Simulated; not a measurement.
# FeB2 (P6/mmm): convergence with wavefunction cutoff

Aim: find how far wavefunction cutoff must go before the results for FeB2 settle, at LDA. This setting moves, with any that are tied to it; all else stays.

Program: an electronic-structure code. These are calculated values, not measurements. Logs are shortened: lines on timing, memory, paths and dates and some standing lists are left out, and cuts for length are marked.

## Step 1: The crystal as given

The structure is hexagonal, space group P6/mmm (No. 191). Conventional cell: a = 3.045 Å, b = 3.045 Å, c = 3.035 Å, α = 90.00°, β = 90.00°, γ = 120.00°. Fe (site symmetry 6/mmm) has 12 B at 2.32 Å as nearest neighbours. Around B (site symmetry -6m2) lie 3 B at 1.76 Å.

## Step 2: With wavefunction cutoff 200 eV


File input.yaml:

```yaml
crystal:
  lattice:
    - [3.045, 0.0, 0.0]
    - [-1.5225, 2.6370473545, 0.0]
    - [0.0, 0.0, 3.035]
  atoms:
    - { symbol: Fe, position: [0.0, 0.0, 0.0], spin: 3.0 }
    - { symbol: B, position: [0.6666666667, 0.3333333333, 0.5] }
    - { symbol: B, position: [0.3333333333, 0.6666666667, 0.5] }
hamiltonian:
  xc: lda
  pseudopotentials: { kind: paw }
magnetization:
  spin_polarized: true
kpoints:
  mp_grid: { grid: [8, 8, 7] }
scf:
  occupations: { method: cold, width: 0.1 }
output:
  forces: true
  stress: true
  eigenvalues: true
basis:
  ecutwfc: "200 eV"
```

Potentials or basis: built-in PAW.

The run is started by

```console
$ dft run input.yaml --threads 2 --pin off --max-ram 5632MiB --backend cpu --events-out ev --progress --plain --runs-dir out
```

It took 5.8 s on 2 threads of Intel Xeon at 2.50GHz (Skylake/Cascade Lake), shared host; peak memory 0.29 GiB.

Results:

```yaml
Free_energy: -4702.5705 eV
Pressure: -14.5 GPa
Band_gap_on_the_k_mesh: none (metal or under the smearing width)
Net_moment: 2.58 μB per cell
Absolute_moment: 2.69 μB per cell
Site_moments: Fe +2.37; B +0.06 μB
```

## Step 3: With wavefunction cutoff 250 eV

input.yaml: that of step 2 with these lines changed.

```diff
@@ -23,2 +23,2 @@
 basis:
-  ecutwfc: "200 eV"
+  ecutwfc: "250 eV"
```

Potentials or basis: built-in PAW.

The run is started by

```console
$ dft run input.yaml --threads 2 --pin off --max-ram 5632MiB --backend cpu --events-out ev --progress --plain --runs-dir out
```

Wall time 8.1 s (2 threads of Intel Xeon at 2.50GHz (Skylake/Cascade Lake), shared host); peak memory 0.29 GiB.

What came out:

```
Free energy            : -4716.1815 eV
Pressure               : -20.7 GPa
Band gap on the k mesh : none (metal or under the smearing width)
Net moment             : 1.97 μB per cell
Absolute moment        : 2.05 μB per cell
Site moments           : Fe +1.85; B +0.03 μB
```

## Step 4: With wavefunction cutoff 300 eV

input.yaml: that of step 3 with these lines changed.

```diff
@@ -23,2 +23,2 @@
 basis:
-  ecutwfc: "250 eV"
+  ecutwfc: "300 eV"
```

The run is started by

```console
$ dft run input.yaml --threads 2 --pin off --max-ram 5632MiB --backend cpu --events-out ev --progress --plain --runs-dir out
```

Run time: 9.5 s. Hardware: 2 threads of Intel Xeon at 2.50GHz (Skylake/Cascade Lake), shared host; peak memory 0.3 GiB.

Results:

| Item | Value |
| --- | --- |
| Free energy | -4718.9572 eV |
| Pressure | -26.0 GPa |
| Band gap on the k mesh | none (metal or under the smearing width) |
| Net moment | 1.72 μB per cell |
| Absolute moment | 1.80 μB per cell |
| Site moments | Fe +1.62; B +0.03 μB |

## Step 5: With wavefunction cutoff 350 eV

input.yaml: that of step 4 with these lines changed.

```diff
@@ -23,2 +23,2 @@
 basis:
-  ecutwfc: "300 eV"
+  ecutwfc: "350 eV"
```

The run is started by

```console
$ dft run input.yaml --threads 2 --pin off --max-ram 5632MiB --backend cpu --events-out ev --progress --plain --runs-dir out
```

Run time: 9.5 s. Hardware: 2 threads of Intel Xeon at 2.50GHz (Skylake/Cascade Lake), shared host; peak memory 0.31 GiB.

What came out:

```yaml
Free_energy: -4719.4064 eV
Pressure: -29.2 GPa
Band_gap_on_the_k_mesh: none (metal or under the smearing width)
Net_moment: 1.72 μB per cell
Absolute_moment: 1.80 μB per cell
Site_moments: Fe +1.61; B +0.03 μB
```

## Step 6: With wavefunction cutoff 400 eV

input.yaml: that of step 5 with these lines changed.

```diff
@@ -23,2 +23,2 @@
 basis:
-  ecutwfc: "350 eV"
+  ecutwfc: "400 eV"
```

Potentials or basis: built-in PAW.

The run is started by

```console
$ dft run input.yaml --threads 2 --pin off --max-ram 5632MiB --backend cpu --events-out ev --progress --plain --runs-dir out
```

It took 7.4 s on 2 threads of Intel Xeon at 2.50GHz (Skylake/Cascade Lake), shared host; peak memory 0.32 GiB.

Results (log left out):

```yaml
Free_energy: -4719.4631 eV
Pressure: -29.3 GPa
Band_gap_on_the_k_mesh: none (metal or under the smearing width)
Net_moment: 1.69 μB per cell
Absolute_moment: 1.77 μB per cell
Site_moments: Fe +1.59; B +0.03 μB
```

## Step 7: With wavefunction cutoff 450 eV

input.yaml: that of step 6 with these lines changed.

```diff
@@ -23,2 +23,2 @@
 basis:
-  ecutwfc: "400 eV"
+  ecutwfc: "450 eV"
```

The run is started by

```console
$ dft run input.yaml --threads 2 --pin off --max-ram 5632MiB --backend cpu --events-out ev --progress --plain --runs-dir out
```

It took 7.4 s on 2 threads of Intel Xeon at 2.50GHz (Skylake/Cascade Lake), shared host; peak memory 0.33 GiB.

The run converged. Its results:

```
Free energy            : -4719.4714 eV
Pressure               : -29.3 GPa
Band gap on the k mesh : none (metal or under the smearing width)
Net moment             : 1.69 μB per cell
Absolute moment        : 1.77 μB per cell
Site moments           : Fe +1.58; B +0.03 μB
```

## Step 8: With wavefunction cutoff 500 eV

input.yaml: that of step 7 with these lines changed.

```diff
@@ -23,2 +23,2 @@
 basis:
-  ecutwfc: "450 eV"
+  ecutwfc: "500 eV"
```

The run is started by

```console
$ dft run input.yaml --threads 2 --pin off --max-ram 5632MiB --backend cpu --events-out ev --progress --plain --runs-dir out
```

It took 8.9 s on 2 threads of Intel Xeon at 2.50GHz (Skylake/Cascade Lake), shared host; peak memory 0.33 GiB.

The run converged. Its results:

- Free energy: -4719.4728 eV
- Pressure: -29.3 GPa
- Band gap on the k mesh: none (metal or under the smearing width)
- Net moment: 1.69 μB per cell
- Absolute moment: 1.77 μB per cell
- Site moments: Fe +1.58; B +0.03 μB

## Step 9: With wavefunction cutoff 600 eV

input.yaml: that of step 8 with these lines changed.

```diff
@@ -23,2 +23,2 @@
 basis:
-  ecutwfc: "500 eV"
+  ecutwfc: "600 eV"
```

Potentials or basis: built-in PAW.

The run is started by

```console
$ dft run input.yaml --threads 2 --pin off --max-ram 5632MiB --backend cpu --events-out ev --progress --plain --runs-dir out
```

It took 10 s on 2 threads of Intel Xeon at 2.50GHz (Skylake/Cascade Lake), shared host; peak memory 0.35 GiB.

Results (log left out):

- Free energy: -4719.4735 eV
- Pressure: -29.3 GPa
- Band gap on the k mesh: none (metal or under the smearing width)
- Net moment: 1.69 μB per cell
- Absolute moment: 1.77 μB per cell
- Site moments: Fe +1.59; B +0.03 μB

## Step 10: With wavefunction cutoff 800 eV

input.yaml: that of step 9 with these lines changed.

```diff
@@ -23,2 +23,2 @@
 basis:
-  ecutwfc: "600 eV"
+  ecutwfc: "800 eV"
```

Potentials or basis: built-in PAW.

The run is started by

```console
$ dft run input.yaml --threads 2 --pin off --max-ram 5632MiB --backend cpu --events-out ev --progress --plain --runs-dir out
```

What it wrote:

```text
Warning: RAYON_NUM_THREADS=2 ignored (pool sized by the plan → 2); use --threads N
Engine: dft, x86_64-unknown-linux-gnu
Pseudopotentials: kind: paw
Pseudopotential: Fe, paw, valence charge 16, recommended cutoff 420 eV (normal), Fe.paw
Pseudopotential: B, paw, valence charge 3, recommended cutoff 420 eV (normal), B.paw
Functional definition: SPW92
  exchange = slater_x
  correlation = pw_c
Crystal: 3 atoms, lattice volume = 24.370 Å³
Basis set: ecut = 800 eV, 1207 PW (Γ)
Bands: 17, of which v1, the nominal top of the filled ones, is band 11 counted from 1 (10 counted from 0)
Symmetry: 24 space group operations
Space group: P6/mmm (ITA 191), of the structure as read, at distance tolerance 2.9e-5 Å
Magnetic group: BNS 191.233 (UNI 1463), of the structure as read, at distance tolerance 2.9e-5 Å
k-points: 40 of 448
Non-local potential: Fe, projectors of the file, l = 0: 3, l = 1: 2, l = 2: 3, l = 3: 1
Non-local potential: B, projectors of the file, l = 0: 2, l = 1: 2, l = 2: 1
PAW form: soft (Blöchl's): semilocal exchange-correlation on the pseudo side does not see the compensation charge
PAW frozen core: Fe, regenerated for the run's functional, and the local potential with it (the file was generated under x = pbe(κ = 0.804, μ = 0.2195149727645171), c = pbe(β = 0.06672455060314922))
PAW frozen core: B, regenerated for the run's functional, and the local potential with it (the file was generated under x = pbe(κ = 0.804, μ = 0.2195149727645171), c = pbe(β = 0.06672455060314922))
PAW one-centre angular grid: Fe, 590 points (default); XC on 64 Gauss nodes
PAW one-centre angular grid: B, 110 points (default); XC on 64 Gauss nodes
Initial density: superposition of atomic densities (chi_scale 0.1, normalization cell)
Starting moments: Σ|m| = 3 μB on 1 of 3 sites
Initial wavefunctions: pseudopotential atomic-orbital guess
Functional: x = slater, c = lda
SCF iter   1: F=—  HF=-4720.841076 eV  |F-HF|=—  |Δ(HF+E_count)|=         —  Δρ=8.65e-2 (↑8.65e-2 ↓7.18e-2)  dr2=6.88e0  dr2_m=3.94e-2  M=2.728 μB ∫|m|=2.806 μB  β_m=0.30  ethr=3.10e-3  ⟨swp⟩=4.1  Hψ=5648  notcnv=0
Mixer restart at iter 1: flushing history
preconditioner: auto → none  [metal: Δε(μ)=0.034 eV  Ē_g=10.248 eV  σ=0.100 eV  W_gap=0.19  n_scr=8 (ndim 8)  ℏωp=28.1 eV  f_vac=0.000  D(μ)=1.68/eV (n_scr^D=20)  sad-step TF]
SCF iter   2: F=—  HF=-4719.147338 eV  |F-HF|=—  |Δ(HF+E_count)|=    1.69e0  Δρ=3.98e-2 (↑3.53e-2 ↓3.98e-2)  dr2=1.54e0  dr2_m=8.98e-2  M=2.950 μB ∫|m|=3.036 μB  β_m=0.39  ethr=3.10e-3  ⟨swp⟩=2.7  Hψ=3022  notcnv=0  defer=86
SCF iter   3: F=—  HF=-4718.780823 eV  |F-HF|=—  |Δ(HF+E_count)|=   3.67e-1  Δρ=3.84e-2 (↑2.20e-2 ↓3.84e-2)  dr2=8.69e-2  dr2_m=1.85e-1  M=2.512 μB ∫|m|=2.593 μB  β_m=0.38  ethr=3.10e-3  ⟨swp⟩=2.1  Hψ=2392  notcnv=0  defer=86
SCF iter   4: F=—  HF=-4719.068495 eV  |F-HF|=—  |Δ(HF+E_count)|=   2.88e-1  Δρ=4.06e-2 (↑3.01e-2 ↓4.06e-2)  dr2=4.27e-2  dr2_m=2.73e-1  M=2.316 μB ∫|m|=2.399 μB  β_m=0.69  ethr=3.95e-4  ⟨swp⟩=2.4  Hψ=2533  notcnv=0  defer=83
SCF iter   5: F=-4719.308938 eV  HF=-4719.146202 eV  |F-HF|=1.63e-1  |Δ(HF+E_count)|=   7.77e-2  Δρ=2.00e-2 (↑1.55e-2 ↓2.00e-2)  dr2=1.35e-1  dr2_m=1.66e-2  M=2.437 μB ∫|m|=2.517 μB  β_m=0.17  ethr=1.94e-4  ⟨swp⟩=2.0  Hψ=2801  notcnv=0  defer=88
[... 13 lines left out ...]
SCF iter  17: F=—  HF=-4719.474831 eV  |F-HF|=—  |Δ(HF+E_count)|=   2.24e-5  S|Δr|=    0.00e0  Δρ=3.07e-4 (↑2.82e-4 ↓3.07e-4)  dr2=5.71e-6  dr2_m=1.75e-5  M=1.647 μB ∫|m|=1.721 μB  β_m=0.50  ethr=6.70e-9  ⟨swp⟩=2.2  Hψ=2248  notcnv=0  defer=79
SCF iter  18: F=—  HF=-4719.474866 eV  |F-HF|=—  |Δ(HF+E_count)|=   3.52e-5  S|Δr|=    0.00e0  Δρ=1.36e-4 (↑9.53e-5 ↓1.36e-4)  dr2=2.07e-6  dr2_m=2.24e-6  M=1.683 μB ∫|m|=1.759 μB  β_m=0.67  ethr=6.70e-9  ⟨swp⟩=3.1  Hψ=2639  notcnv=0  defer=79
SCF iter  19: F=—  HF=-4719.474868 eV  |F-HF|=—  |Δ(HF+E_count)|=   1.18e-6  S|Δr|=    0.00e0  Δρ=6.24e-5 (↑1.66e-5 ↓6.24e-5)  dr2=1.57e-7  dr2_m=3.33e-7  M=1.691 μB ∫|m|=1.767 μB  β_m=0.84  ethr=6.70e-9  ⟨swp⟩=2.1  Hψ=2112  notcnv=0  defer=79
SCF iter  20: F=—  HF=-4719.474868 eV  |F-HF|=—  |Δ(HF+E_count)|=   1.72e-8  S|Δr|=    0.00e0  Δρ=2.08e-5 (↑6.77e-6 ↓2.08e-5)  dr2=7.19e-8  dr2_m=3.54e-8  M=1.689 μB ∫|m|=1.765 μB  β_m=0.89  ethr=4.55e-10  ⟨swp⟩=8.2  Hψ=6300  notcnv=0
SCF iter  21: F=-4719.474868 eV  HF=-4719.474868 eV  |F-HF|=6.58e-10  |Δ(HF+E_count)|=   1.35e-8  S|Δr|=    0.00e0  Δρ=3.62e-6 (↑3.62e-6 ↓1.59e-6)  dr2=8.79e-10  dr2_m=1.33e-9  M=1.690 μB ∫|m|=1.766 μB  ethr=3.27e-10  ⟨swp⟩=4.9  Hψ=5676  notcnv=0
SCF 1 converged in 21 iterations: F = -4719.474868 eV  dr2 = 8.79e-10
this state was not tested for a lower state beside it, because cold or Methfessel-Paxton smearing, or corrected tetrahedra, fill the levels in a way that the test cannot read (fill_not_monotonic; see scf.lower_state_search)
SCF converged after 21 iterations
Magnetization: 1.6905 μB (11.8452 up, 10.1548 down)
Absolute magnetization: 1.7686 μB (∫|ρ↑−ρ↓|, with the PAW one-centre terms)
Spin contamination: 0.0243 ħ² per cell (⟨S²⟩ above its minimum at these occupations)
Per-site moments (μB) at R_I (Å): [(1.5854491545400637, 0.9579846261504426), (0.025755082880092997, 0.7251880224907472), (0.02575508288009312, 0.7251880224907472)]
Free energy (F): -4719.474868 eV
Harris-Foulkes:  -4719.474868 eV  (|F-HF|=6.58e-10)
Internal energy: -4719.472167 eV  (E = F + TS)
E sigma→0 (E₀):  -4719.473967 eV
Entropy (-TS):   -0.002701 eV (-0.900 meV/atom)
Fermi energy:    15.003089 eV
--- Per-component energies (eV) ---
  E_band       = -228.664323
  E_kinetic    = 448.058584
  E_local      = -2575.487364  (includes V_loc(G=0)·N_el)
  E_nonlocal   = 246.759685
  E_hartree    = 1091.645933
  E_xc         = -180.792001
  E_vxc        = -227.340654  (∫ρ·V_xc dr)
  E_paw        = -1450.373413  (= ΣΔE_a)
  E_vpaw       = -303.948186  (= ΣTr[D̂ρ^β])
  E_aug_tail   = -0.000115  (compensation charges beyond the density's cutoff)
  E_ewald      = -2299.776681
  E_core_change = 0.493204  (= ΣΔE_core)
  E_smearing   = -0.002701  (= −TS)
  E_closure    = -0.000000  (closes the sum)
  Σ components = -4719.474868   (vs F -4719.474868, Δ=0.00e0)
--- Forces (eV/Å), atoms counted from 1 ---
  atom   1  Fe     0.00000000    -0.00000000     0.00000000
  atom   2  B     -0.00000000    -0.00000000     0.00000000
  atom   3  B      0.00000000     0.00000000    -0.00000000
  max |Σ_I F_I| component: 3.16e-30 eV/Å
--- Stress (GPa, compression-positive) ---
      -29.081165      -0.000000      -0.000000
        0.000000     -29.081165      -0.000000
        0.000000      -0.000000     -29.658698
  P = ⅓ Tr σ = -29.2737 GPa (-292.737 kbar)
--- Band table (eV; the first three rows and the last of 80) ---
  k-point 0 ↑: bands = ["-72.5538", "-39.1544", "-38.9167", "-38.9167", "0.6425", "10.8946", "10.8946", "11.0589", "12.7217", "13.0311", "13.0311", "16.1656", "16.1656", "19.6716", "19.6716", "21.8342", "22.0217"]
  k-point 1 ↑: bands = ["-72.5534", "-39.1610", "-38.9161", "-38.9161", "0.9192", "10.1230", "11.0855", "11.0855", "12.7677", "12.7843", "12.7843", "15.8930", "15.8930", "20.2557", "20.2557", "21.7377", "23.4913"]
  k-point 2 ↑: bands = ["-72.5524", "-39.1759", "-38.9148", "-38.9148", "1.6956", "8.1489", "11.6162", "11.6162", "12.3152", "12.3152", "13.0222", "15.1766", "15.1766", "21.5346", "21.6357", "21.6357", "24.8732"]
  k-point 39 ↓: bands = ["-70.7551", "-37.4347", "-37.2241", "-37.2109", "6.0945", "6.9008", "8.7155", "10.7871", "11.0711", "15.1191", "15.7955", "16.2766", "16.6929", "17.2299", "19.7291", "24.2420", "27.0118"]
```

Wall time 11 s (2 threads of Intel Xeon at 2.50GHz (Skylake/Cascade Lake), shared host); peak memory 0.39 GiB.

Results:

```yaml
Free_energy: -4719.4749 eV
Pressure: -29.3 GPa
Band_gap_on_the_k_mesh: none (metal or under the smearing width)
Net_moment: 1.69 μB per cell
Absolute_moment: 1.77 μB per cell
Site_moments: Fe +1.59; B +0.03 μB
```

## Step 11: Result

```csv
wavefunction cutoff,"energy less the tightest run, at zero smearing (meV/atom)",pressure (GPa),absolute moment (μB),SCF cycles,CPU time (s),peak memory (GiB)
200 eV,5634.93,-14.47,2.69,19,6.2,0.29
250 eV,1097.84,-20.71,2.05,20,7.1,0.29
300 eV,172.55,-26.04,1.80,19,8.3,0.3
350 eV,22.81,-29.20,1.80,20,9.8,0.31
400 eV,3.93,-29.25,1.77,20,11,0.32
450 eV,1.14,-29.26,1.77,22,12,0.33
500 eV,0.70,-29.27,1.77,23,13,0.33
600 eV,0.44,-29.27,1.77,23,16,0.35
800 eV,0.00,-29.27,1.77,21,19,0.39
```

Against the tightest run, the energy stays within 1 meV/atom from 500 eV on; the pressure stays within 0.1 GPa from 350 eV on; the absolute moment stays within 0.02 μB from 400 eV on. The tightest run that finished is the yardstick and may itself not be fully converged.

Caveats: the pressure on the cell as given is tens of GPa; a cell with one magnetic atom can't hold antiferromagnetic order, which such compounds often take; the PAW data sets come from PBE, with cores solved anew for the run's functional, which leaves a small shift of forces and pressure.
